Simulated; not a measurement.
**Re: relaxed, then solved by several methods**

Aim: relax Re, then solve it with and without frozen cores. Methods of the runs shown: PAW, LAPW and crystal datasets. Its runs: relaxed (PAW); the reference run (LAPW, PAW and crystal datasets).

Computed with an electronic-structure code (DFT r²SCAN, with the methods named in each step, unless a step's input says otherwise).

### Step 1. The system as given

Symmetry: P6_3/mmc, No. 194, hexagonal system. Conventional cell: a = 2.761 Å, b = 2.761 Å, c = 4.458 Å, α = 90.00°, β = 90.00°, γ = 120.00°. Re (site symmetry -6m2) is surrounded by 12 Re at 2.74 to 2.76 Å.

As a file:

```cif
data_structure
_symmetry_space_group_name_H-M 'P6_3/mmc'
_symmetry_Int_Tables_number 194
_cell_length_a 2.7608
_cell_length_b 2.7608
_cell_length_c 4.4582
_cell_angle_alpha 90.000
_cell_angle_beta 90.000
_cell_angle_gamma 120.000
_cell_volume 29.43
loop_
_atom_site_label
_atom_site_type_symbol
_atom_site_symmetry_multiplicity
_atom_site_Wyckoff_symbol
_atom_site_fract_x
_atom_site_fract_y
_atom_site_fract_z
_atom_site_occupancy
Re1 Re 2 c 0.33333 0.66667 0.25000 1
```

The file gives the conventional cell by its symmetry; the runs use the cell typed in the input.

Atoms are numbered in the order of the input: Re1, Re2.

### Step 2. Relaxed, PAW

The input, input.yaml:

```yaml
crystal:
  lattice:
    - [2.7608, 0.0, 0.0]
    - [-1.3804, 2.3909229348, 0.0]
    - [0.0, 0.0, 4.4582]
  atoms:
    - { symbol: Re, position: [0.3333333333, 0.6666666667, 0.25] }
    - { symbol: Re, position: [0.6666666667, 0.3333333333, 0.75] }
kpoints:
  mp_grid: { grid: [21, 21, 12] }
scf:
  occupations: { method: fermi_dirac, width: 0.05 }
hamiltonian:
  xc: r2scan
  pseudopotentials: { kind: paw }
output:
  forces: true
  stress: true
relax:
  f_tol: 0.003
  max_steps: 80
  cell: {}
```

Launch:

```console
$ dft run input.yaml --threads 1 --pin off --max-ram 3072MiB --backend cpu --events-out ev --progress --plain --runs-dir out
```

Log:

```text
Engine: dft
Pseudopotentials: kind: paw
Pseudopotential: Re, paw, valence charge 15, recommended cutoff 500 eV (meta_gga)
Functional definition: r2SCAN
  parameter k0 = 0.174
  parameter k1 = 0.065
  parameter a1 = 4.9479
  exchange = r2scan_x(k0 = k0, k1 = k1, a1 = a1)
  correlation = r2scan_c
Crystal: 2 atoms, lattice volume = 29.428 Å³
Basis set: ecut = 500 eV, 725 PW (Γ), exchange–correlation on 96×96×144 points (64 copies of the dense FFT grid, shifted against one another)
Bands: 19, of which v1, the nominal top of the filled ones, is band 15 counted from 1 (14 counted from 0)
Symmetry: 24 space group operations
Space group: P63/mmc (ITA 194), of the structure as read, at distance tolerance 3.1e-5 Å
k-points: 336 of 5292
Non-local potential: Re, projectors of the file, l = 0: 3, l = 1: 2, l = 2: 2, l = 3: 1
PAW form: soft (Blöchl's): semilocal exchange-correlation on the pseudo side does not see the compensation charge
PAW frozen core: Re, regenerated for the run's functional (the file was generated under x = pbe(κ = 0.804, μ = 0.2195149727645171), c = pbe(β = 0.06672455060314922))
PAW one-centre angular grid: Re, 590 points (default); XC on 160 Gauss nodes
Initial density: superposition of atomic densities (neutral atoms: chi_scale 0, normalization atom), corrected by the library's trained network
Initial wavefunctions: pseudopotential atomic-orbital guess
Functional: x = r2scan, c = r2scan; τ floored in thin density (d = 2e-4 eV/Å³)
SCF iter   1: F=—  HF=-21761.590587 eV  |F-HF|=—  |Δ(HF+E_count)|=         —  Δρ=9.70e-3  dr2=1.30e-2  dr2_τ=1.66e-1  ethr=1.77e-3  ⟨swp⟩=5.7  Hψ=30643  notcnv=0
preconditioner: auto → none  [metal: Δε(μ)=0.013 eV  Ē_g=6.380 eV  σ=0.050 eV  W_gap=0.06  n_scr=8 (ndim 8)  ℏωp=25.6 eV  f_vac=0.000  D(μ)=1.54/eV (n_scr^D=22)  sad-step TF]
SCF iter   2: F=—  HF=-21761.627384 eV  |F-HF|=—  |Δ(HF+E_count)|=   3.68e-2  Δρ=5.79e-3  dr2=4.17e-3  dr2_τ=5.45e-4  ethr=4.35e-5  ⟨swp⟩=2.0  Hψ=12767  notcnv=0  defer=1
SCF iter   3: F=—  HF=-21761.631227 eV  |F-HF|=—  |Δ(HF+E_count)|=   3.84e-3  Δρ=5.85e-4  dr2=6.55e-5  dr2_τ=2.18e-5  ethr=1.39e-5  ⟨swp⟩=3.0  Hψ=12765  notcnv=0  defer=1
SCF iter   4: F=—  HF=-21761.631258 eV  |F-HF|=—  |Δ(HF+E_count)|=   3.09e-5  Δρ=1.46e-4  dr2=1.72e-6  dr2_τ=1.27e-6  ethr=2.18e-7  ⟨swp⟩=2.0  Hψ=10581  notcnv=0  defer=1
SCF iter   5: F=—  HF=-21761.631261 eV  |F-HF|=—  |Δ(HF+E_count)|=   2.38e-6  Δρ=2.34e-5  dr2=1.08e-7  dr2_τ=3.32e-8  ethr=5.74e-9  ⟨swp⟩=2.1  Hψ=9092  notcnv=0  defer=1
SCF iter   6: F=-21761.631261 eV  HF=-21761.631261 eV  |F-HF|=5.61e-9  |Δ(HF+E_count)|=   1.43e-8  Δρ=5.75e-6  dr2=2.97e-9  dr2_τ=1.77e-9  ethr=3.33e-10  ⟨swp⟩=4.0  Hψ=20309  notcnv=0
SCF 1 converged in 6 iterations: F = -21761.631261 eV  dr2 = 2.97e-9
relax step   1: F+E_penalty+E_count = -21761.63126057 eV  Δ(F+E_penalty+E_count) = +0.000e0 eV  max|allowed force component| = 7.401e-17 eV/Å  Δτ_max = 0.0000 Å  P = -0.454 GPa  Ω = 29.428 Å³  (6 SCF iters, dr2 threshold 1.00e-7 eV, accepted)
Crystal: 2 atoms, lattice volume = 29.302 Å³
Basis set: ecut = 500 eV, 713 PW (Γ), exchange–correlation on 96×96×144 points (64 copies of the dense FFT grid, shifted against one another)
Initial density: handed on by an earlier stage of this run
Initial wavefunctions: those handed on with the density
iter 1 solved again at ethr=3.15e-7 eV; its pass at ethr=3.10e-3 eV (dr2=9.45e-5 eV) is discarded
SCF iter   1: F=—  HF=-21761.629741 eV  |F-HF|=—  |Δ(HF+E_count)|=         —  Δρ=7.18e-4  dr2=1.20e-4  dr2_τ=1.77e-3  ethr=3.15e-7  ⟨swp⟩=2.9  Hψ=35679  notcnv=0
preconditioner: auto → none  [metal: Δε(μ)=0.003 eV  Ē_g=6.432 eV  σ=0.050 eV  W_gap=0.01  n_scr=8 (ndim 8)  ℏωp=25.7 eV  f_vac=0.000  D(μ)=1.50/eV (n_scr^D=22)]
SCF iter   2: F=—  HF=-21761.630915 eV  |F-HF|=—  |Δ(HF+E_count)|=   1.17e-3  Δρ=2.39e-4  dr2=5.00e-6  dr2_τ=3.54e-6  ethr=3.15e-7  ⟨swp⟩=2.0  Hψ=11211  notcnv=0
SCF iter   3: F=—  HF=-21761.630919 eV  |F-HF|=—  |Δ(HF+E_count)|=   3.87e-6  Δρ=1.16e-4  dr2=1.16e-6  dr2_τ=1.51e-7  ethr=1.67e-8  ⟨swp⟩=1.1  Hψ=6538  notcnv=0
SCF iter   4: F=-21761.630920 eV  HF=-21761.630920 eV  |F-HF|=4.06e-9  |Δ(HF+E_count)|=   9.49e-7  Δρ=7.17e-6  dr2=1.03e-8  dr2_τ=6.43e-9  ethr=6.67e-10  ⟨swp⟩=3.0  Hψ=27023  notcnv=0
SCF 2 converged in 4 iterations: F = -21761.630920 eV  dr2 = 1.03e-8
relax step   2: F+E_penalty+E_count = -21761.63091997 eV  Δ(F+E_penalty+E_count) = +3.406e-4 eV  max|allowed force component| = 1.064e-16 eV/Å  Δτ_max = 0.0000 Å  P = +1.229 GPa  Ω = 29.302 Å³  energy of the carried Pulay correction = +2.955e-5 eV  (4 SCF iters, dr2 threshold 2.00e-7 eV, rejected (line search))
Crystal: 2 atoms, lattice volume = 29.393 Å³
iter 1 solved again at ethr=1.20e-7 eV; its pass at ethr=3.10e-3 eV (dr2=3.59e-5 eV) is discarded
SCF iter   1: F=—  HF=-21761.630795 eV  |F-HF|=—  |Δ(HF+E_count)|=         —  Δρ=4.41e-4  dr2=4.60e-5  dr2_τ=8.31e-4  ethr=1.20e-7  ⟨swp⟩=3.1  Hψ=35825  notcnv=0
preconditioner: auto → none  [metal: Δε(μ)=0.002 eV  Ē_g=6.404 eV  σ=0.050 eV  W_gap=0.01  n_scr=8 (ndim 8)  ℏωp=25.6 eV  f_vac=0.000  D(μ)=1.51/eV (n_scr^D=22)]
SCF iter   2: F=—  HF=-21761.631378 eV  |F-HF|=—  |Δ(HF+E_count)|=   5.82e-4  Δρ=1.49e-4  dr2=1.98e-6  dr2_τ=1.44e-6  ethr=1.20e-7  ⟨swp⟩=2.0  Hψ=11298  notcnv=0
SCF iter   3: F=—  HF=-21761.631379 eV  |F-HF|=—  |Δ(HF+E_count)|=   1.58e-6  Δρ=7.28e-5  dr2=4.61e-7  dr2_τ=6.64e-8  ethr=6.60e-9  ⟨swp⟩=1.9  Hψ=8343  notcnv=0
SCF iter   4: F=—  HF=-21761.631380 eV  |F-HF|=—  |Δ(HF+E_count)|=   4.01e-7  Δρ=5.75e-6  dr2=5.91e-9  dr2_τ=5.44e-9  ethr=1.54e-9  ⟨swp⟩=2.7  Hψ=11210  notcnv=0
SCF iter   5: F=—  HF=-21761.631380 eV  |F-HF|=—  |Δ(HF+E_count)|=  2.11e-10  Δρ=1.19e-6  dr2=2.41e-10  dr2_τ=8.38e-11  ethr=1.97e-11  ⟨swp⟩=2.0  Hψ=10842  notcnv=0
SCF iter   6: F=-21761.631380 eV  HF=-21761.631380 eV  |F-HF|=0.00e0  |Δ(HF+E_count)|=  1.42e-10  Δρ=2.55e-7  dr2=8.17e-12  dr2_τ=1.02e-11  ethr=1.00e-12  ⟨swp⟩=6.0  Hψ=30552  notcnv=0
SCF 3 converged in 6 iterations: F = -21761.631380 eV  dr2 = 8.17e-12
relax step   3: F+E_penalty+E_count = -21761.63137960 eV  Δ(F+E_penalty+E_count) = -1.190e-4 eV  max|allowed force component| = 1.110e-16 eV/Å  Δτ_max = 0.0000 Å  P = +0.008 GPa  Ω = 29.393 Å³  energy of the carried Pulay correction = +8.197e-6 eV  (6 SCF iters, accepted)
Initial wavefunctions: pseudopotential atomic-orbital guess (no wavefunctions were taken with the density)
iter 1 solved again at ethr=9.56e-9 eV; its pass at ethr=3.10e-3 eV (dr2=2.87e-6 eV) is discarded
SCF iter   1: F=—  HF=-21761.631372 eV  |F-HF|=—  |Δ(HF+E_count)|=         —  Δρ=3.21e-6  dr2=3.78e-10  dr2_τ=3.78e-9  ethr=9.56e-9  ⟨swp⟩=3.7  Hψ=49175  notcnv=0
preconditioner: auto → none  [metal: Δε(μ)=0.002 eV  Ē_g=6.405 eV  σ=0.050 eV  W_gap=0.01  n_scr=8 (ndim 8)  ℏωp=25.6 eV  f_vac=0.000  D(μ)=1.51/eV (n_scr^D=22)]
SCF iter   2: F=—  HF=-21761.631372 eV  |F-HF|=—  |Δ(HF+E_count)|=   7.05e-9  Δρ=1.54e-6  dr2=8.78e-11  dr2_τ=8.76e-11  ethr=1.26e-12  ⟨swp⟩=3.1  Hψ=12905  notcnv=0
SCF iter   3: F=-21761.631372 eV  HF=-21761.631372 eV  |F-HF|=1.09e-11  |Δ(HF+E_count)|=  7.64e-11  Δρ=3.70e-7  dr2=1.27e-11  dr2_τ=1.83e-11  ethr=1.00e-12  ⟨swp⟩=4.0  Hψ=31140  notcnv=0
SCF 4 converged in 3 iterations: F = -21761.631372 eV  dr2 = 1.27e-11
relax step   4: F+E_penalty+E_count = -21761.63137244 eV  Δ(F+E_penalty+E_count) = +7.163e-6 eV  max|allowed force component| = 1.087e-16 eV/Å  Δτ_max = 0.0000 Å  P = +0.007 GPa  Ω = 29.393 Å³  stress off target by 2.53e-2 GPa  SCF on the basis re-selected at this cell (its energy is not comparable with the rows above)  (3 SCF iters)
basis re-selected at this cell: Δ(F+E_penalty+E_count) = +7.163e-6 eV, ΔP = -0.000 GPa vs the last step (what re-selecting the basis moved, of the pressure what is left beyond the Pulay correction that the steps carried, after the strain that the cell walked since its last selection, with what the two solves' SCF thresholds leave and, on support functions, any second-order correction that the steps lacked; it is no measure of the basis error at this ecutwfc). This SCF's stress stands 2.53e-2 GPa from its target on what of the cell is left free (relax.cell.stress_tol is 5.00e-2 GPa) and its largest allowed force component is 1.09e-16 eV/Å (relax.f_tol is 3.00e-3 eV/Å): within both
SCF converged after 3 iterations
Free energy (F): -21761.631372 eV
Harris-Foulkes:  -21761.631372 eV  (|F-HF|=1.09e-11)
Internal energy: -21761.618803 eV  (E = F + TS)
E sigma→0 (E₀):  -21761.625088 eV
Entropy (-TS):   -0.012569 eV (-6.285 meV/atom)
Fermi energy:    23.821912 eV
--- Per-component energies (eV) ---
  E_band       = -173.478723
  E_kinetic    = 1083.936686
  E_local      = -1515.423797  (includes V_loc(G=0)·N_el)
  E_nonlocal   = 98.632418
  E_hartree    = 544.718199
  E_xc         = -774.074398
  E_vxc        = -681.747288  (∫ρ·V_xc dr)
  E_paw        = -17378.339243  (= ΣΔE_a)
  E_vpaw       = -283.898873  (= ΣTr[D̂ρ^β])
  E_aug_tail   = -0.000068  (compensation charges beyond the density's cutoff)
  E_vtau       = 35.585658  (kinetic-family band-sum trace: ∫τ·v_τ [+ j·A + Jᵃ·Aᵃ] dr)
  E_ewald      = -3820.126859
  E_core_change = -0.941741  (= ΣΔE_core)
  E_smearing   = -0.012569  (= −TS)
  E_closure    = 0.000000  (closes the sum)
  Σ components = -21761.631372   (vs F -21761.631372, Δ=0.00e0)
--- Forces (eV/Å), atoms counted from 1 ---
  atom   1  Re     0.00000000     0.00000000     0.00000000
  atom   2  Re     0.00000000    -0.00000000    -0.00000000
  max |Σ_I F_I| component: 2.78e-17 eV/Å
--- Stress (GPa, compression-positive) ---
       -0.001640       0.000000       0.000000
       -0.000000      -0.001640       0.000000
        0.000000       0.000000       0.025281
  P = ⅓ Tr σ = 0.0073 GPa (0.073 kbar)
--- Relaxed structure (3 steps of the walk, 2 accepted, 1 SCFs on fresh bases) ---
  F+E_penalty+E_count = -21761.63137244 eV   max|allowed force component| = 1.087e-16 eV/Å   (the final SCF, on the basis selected at the relaxed cell)
  cell:  # Å, volume = 29.3930 Å³
    - [2.758413738512708, 0.0, 2.8703674133102328e-34]
    - [-1.379206869256354, 2.3888563717000104, -4.4085926740644104e-35]
    - [2.7810791079254388e-34, 1.8540527386169591e-34, 4.4606100349090045]
  atoms:
    - { symbol: Re, position: [0.3333333333333333, 0.6666666666666666, 0.25] }
    - { symbol: Re, position: [0.6666666666666666, 0.3333333333333333, 0.75] }
```

Run time: 57 s. Hardware: 1 thread of Arm Neoverse V2, shared host; peak memory 0.56 GiB.

Step by step:

| step | energy from step 1 (eV/cell) | largest force component (eV/Å) | pressure (GPa) | volume (Å³) |
| --- | --- | --- | --- | --- |
| 1 | 0.0000 | 0.0000 | -0.45 | 29.43 |
| 2x | 0.0003 | 0.0000 | 1.23 | 29.30 |
| 3 | -0.0001 | 0.0000 | 0.01 | 29.39 |
| 4 | -0.0001 | 0.0000 | 0.01 | 29.39 |

Step 1 is the start. Step 4 repeats the geometry before on a plane-wave basis chosen anew for that cell, so the energy can jump there without any move; the table keeps such jumps. 1 step was tried and not accepted (marked x).

| input's cell | before | after | change |
| --- | --- | --- | --- |
| a (Å) | 2.761 | 2.758 | -0.1 % |
| b (Å) | 2.761 | 2.758 | -0.1 % |
| c (Å) | 4.458 | 4.461 | +0.1 % |
| volume (Å³/atom) | 14.71 | 14.70 | -0.1 % |

### Step 3. The relaxed cell, LAPW

The input, input.yaml:

```yaml
crystal:
  lattice:
    - [2.7584137385, 0.0, 0.0]
    - [-1.3792068693, 2.3888563717, 0.0]
    - [0.0, 0.0, 4.4606100349]
  atoms:
    - { symbol: Re, position: [0.3333333333, 0.6666666667, 0.25] }
    - { symbol: Re, position: [0.6666666667, 0.3333333333, 0.75] }
kpoints:
  mp_grid: { grid: [21, 21, 12] }
scf:
  occupations: { method: fermi_dirac, width: 0.05 }
hamiltonian:
  xc: r2scan
  pseudopotentials: { kind: all_electron, lapw: { basis_error: 0.0005 } }
output:
  forces: true
  stress: true
  eigenvalues: true
```

Launch:

```console
$ dft run input.yaml --threads 1 --pin off --max-ram 3072MiB --backend cpu --events-out ev --progress --plain --runs-dir out
```

Log (excerpt; [...] marks lines left out):

```text
LAPW: plane waves up to 8.919 Å⁻¹, error target 5.0e-4 eV per atom; small_component_spin mean_spin; Re in spheres of 1.370 Å, 45 of its electrons in bands, Dirac shells []
[...]
Pseudopotentials: kind: all_electron
Pseudopotential: Re, LAPW, valence charge 45, Koelling and Harmon's equation, gaussian nucleus
[... 1 set-up line as earlier in the session ...]
[...]
Crystal: 2 atoms, lattice volume = 29.393 Å³
Basis set: ecut = 303.07894822731436 eV, 337 PW (Γ), exchange–correlation at level 3
Bands: 54, of which v1, the nominal top of the filled ones, is band 45 counted from 1 (44 counted from 0)
[... 2 set-up lines as earlier in the session ...]
k-points: 336 of 5292
[...]
SCF iter   1: F=—  HF=-908407.643604 eV  |F-HF|=—  |Δ(HF+E_count)|=         —  Δρ=2.74e-2  dr2=1.02e-1  dr2_τ=2.29e0  ethr=1.13e-4  ⟨swp⟩=3.0  Hψ=112180  notcnv=0
[...]
the basis was enlarged: its passes take 5.6 MiB over the memory plan, 1 of 1 planned eigensolver slots
[...]
SCF iter   9: F=-908407.518931 eV  HF=-908407.518931 eV  |F-HF|=5.94e-9  |Δ(HF+E_count)|=   2.42e-8  Δρ=7.17e-6  dr2=1.37e-8  dr2_τ=6.02e-8  ethr=1.66e-10  ⟨swp⟩=2.8  Hψ=53670  notcnv=0
[...]
SCF converged after 9 iterations
Free energy (F): -908407.518931 eV
[...]
E sigma→0 (E₀):  -908407.512646 eV
Entropy (-TS):   -0.012571 eV (-6.286 meV/atom)
Fermi energy:    30.642962 eV
[...]
--- Forces (eV/Å), atoms counted from 1 ---
  atom   1  Re    -0.00000000     0.00000000     0.00000000
  atom   2  Re     0.00000000    -0.00000000     0.00000000
[...]
--- Stress (GPa, compression-positive) ---
        0.008246       0.000000       0.000000
        0.000000       0.008246       0.000000
        0.000000       0.000000       0.057078
  P = ⅓ Tr σ = 0.0245 GPa (0.245 kbar)
--- Band table (eV; the first three rows and the last of 336) ---
[...]
```

It took 2.6 min on 1 thread of Arm Neoverse V2, shared host; peak memory 1.5 GiB.

Result: pressure 0.02 GPa; no gap.

### Step 4. The relaxed cell, PAW

input.yaml, as its differences from that of step 3:

```diff
@@ -14,3 +14,3 @@
   xc: r2scan
-  pseudopotentials: { kind: all_electron, lapw: { basis_error: 0.0005 } }
+  pseudopotentials: { kind: paw }
 output:
```

Launch:

```console
$ dft run input.yaml --threads 1 --pin off --max-ram 3072MiB --backend cpu --events-out ev --progress --plain --runs-dir out
```

Log (excerpt; [...] marks lines left out):

```text
[...]
[... 3 set-up lines as earlier in the session ...]
[...]
Crystal: 2 atoms, lattice volume = 29.393 Å³
Basis set: ecut = 500 eV, 713 PW (Γ), exchange–correlation on 96×96×144 points (64 copies of the dense FFT grid, shifted against one another)
Bands: 19, of which v1, the nominal top of the filled ones, is band 15 counted from 1 (14 counted from 0)
[... 2 set-up lines as earlier in the session ...]
k-points: 336 of 5292
[...]
SCF iter   1: F=—  HF=-21761.590546 eV  |F-HF|=—  |Δ(HF+E_count)|=         —  Δρ=9.69e-3  dr2=1.30e-2  dr2_τ=1.67e-1  ethr=1.77e-3  ⟨swp⟩=5.7  Hψ=30527  notcnv=0
[...]
SCF iter   6: F=-21761.631372 eV  HF=-21761.631372 eV  |F-HF|=5.55e-9  |Δ(HF+E_count)|=   1.01e-8  Δρ=5.74e-6  dr2=2.96e-9  dr2_τ=1.83e-9  ethr=3.33e-10  ⟨swp⟩=4.0  Hψ=20401  notcnv=0
[...]
SCF converged after 6 iterations
Free energy (F): -21761.631372 eV
[...]
E sigma→0 (E₀):  -21761.625088 eV
Entropy (-TS):   -0.012569 eV (-6.285 meV/atom)
Fermi energy:    23.821906 eV
[...]
--- Forces (eV/Å), atoms counted from 1 ---
  atom   1  Re    -0.00000000     0.00000000     0.00000000
  atom   2  Re     0.00000000    -0.00000000     0.00000000
[...]
--- Stress (GPa, compression-positive) ---
       -0.001628       0.000000       0.000000
        0.000000      -0.001628       0.000000
        0.000000       0.000000       0.025602
  P = ⅓ Tr σ = 0.0074 GPa (0.074 kbar)
--- Band table (eV; the first three rows and the last of 336) ---
  k-point 0: bands = ["-57.8997", "-57.7615", "-19.8353", "-18.6970", "-18.6970", "-18.5112", "-18.5112", "-18.4929", "13.4758", "16.8856", "22.1819", "22.2176", "22.2176", "23.0810", "23.0810", "24.0721", "24.0721", "24.3383", "27.3790"]
[...]
```

It took 16 s on 1 thread of Arm Neoverse V2, shared host; peak memory 0.52 GiB.

This run gives: pressure 0.01 GPa; no gap.

### Step 5. The relaxed cell, crystal datasets

input.yaml, as its differences from that of step 4:

```diff
@@ -14,3 +14,3 @@
   xc: r2scan
-  pseudopotentials: { kind: paw }
+  pseudopotentials: { kind: all_electron, datasets: crystal }
 output:
```

Launch:

```console
$ dft run input.yaml --threads 1 --pin off --max-ram 3072MiB --backend cpu --events-out ev --progress --plain --runs-dir out
```

Log (excerpt; [...] marks lines left out):

```text
[...]
band count auto-derived: 21 (N_el = 30.0; filled up to band 15; 19 by the electrons, moments and atoms)
[...]
[... 1 set-up line as earlier in the session ...]
Pseudopotential: Re, paw, valence charge 15, recommended cutoff 280 eV (normal), Koelling and Harmon's equation, gaussian nucleus
[... 1 set-up line as earlier in the session ...]
[...]
Crystal: 2 atoms, lattice volume = 29.393 Å³
Basis set: ecut = 280 eV, 313 PW (Γ), exchange–correlation on 60×60×108 points (27 copies of the dense FFT grid, shifted against one another)
Bands: 21, of which v1, the nominal top of the filled ones, is band 15 counted from 1 (14 counted from 0)
[... 2 set-up lines as earlier in the session ...]
k-points: 336 of 5292
[...]
Past the cutoffs: a stress includes 0.0059 GPa for waves and charges beyond them, in addition to the slope of what the spheres take
In the spheres:  the bands' charges fall short by 7.4e-8 e at most (sound up to 1e-3)
Fermi energy:    30.642751 eV
[...]
  The terms above E_closure are by the made datasets' own strengths, without shells solved beside the bands.
--- Forces (eV/Å), atoms counted from 1 ---
  atom   1  Re    -0.00000000     0.00000000     0.00000000
  atom   2  Re     0.00000000    -0.00000000     0.00000000
[...]
--- Stress (GPa, compression-positive) ---
       -0.011161       0.000000       0.000000
        0.000000      -0.011161       0.000000
        0.000000       0.000000       0.049132
  P = ⅓ Tr σ = 0.0089 GPa (0.089 kbar)
--- Band table (eV; the first three rows and the last of 336) ---
  k-point 0: bands = ["-51.1109", "-50.9728", "-13.0286", "-11.8917", "-11.8917", "-11.7060", "-11.7060", "-11.6874", "20.2975", "23.7090", "29.0041", "29.0395", "29.0395", "29.9026", "29.9026", "30.8937", "30.8937", "31.1548", "34.1992"]
[...]
```

It took 52 s on 1 thread of Arm Neoverse V2, shared host; peak memory 1 GiB.

Read from it: pressure 0.01 GPa; no gap.

### Step 6. Side by side

| run | pressure (GPa) | SCF cycles, all passes | time |
| --- | --- | --- | --- |
| Relaxed cell, LAPW | 0.02 | 9 | 2.6 min |
| Relaxed cell, PAW | 0.01 | 6 | 16 s |
| Relaxed cell, crystal datasets | 0.01 | 10 | 52 s |

### Step 7. Results

| quantity | value |
| --- | --- |
| volume, relaxed (PAW) | 14.696 Å³/atom, P6_3/mmc |
| gap (LAPW) | none |

What this shows: Relaxing changes the volume by -0.1 %, to 14.70 Å³/atom. There is no gap at this level; the crystal is a metal here. In pressure, PAW differs from LAPW by -0.02 GPa. Spin-orbit coupling is left out, though the cell holds Re; in elements this heavy it can shift bands and gaps by tenths of an eV.
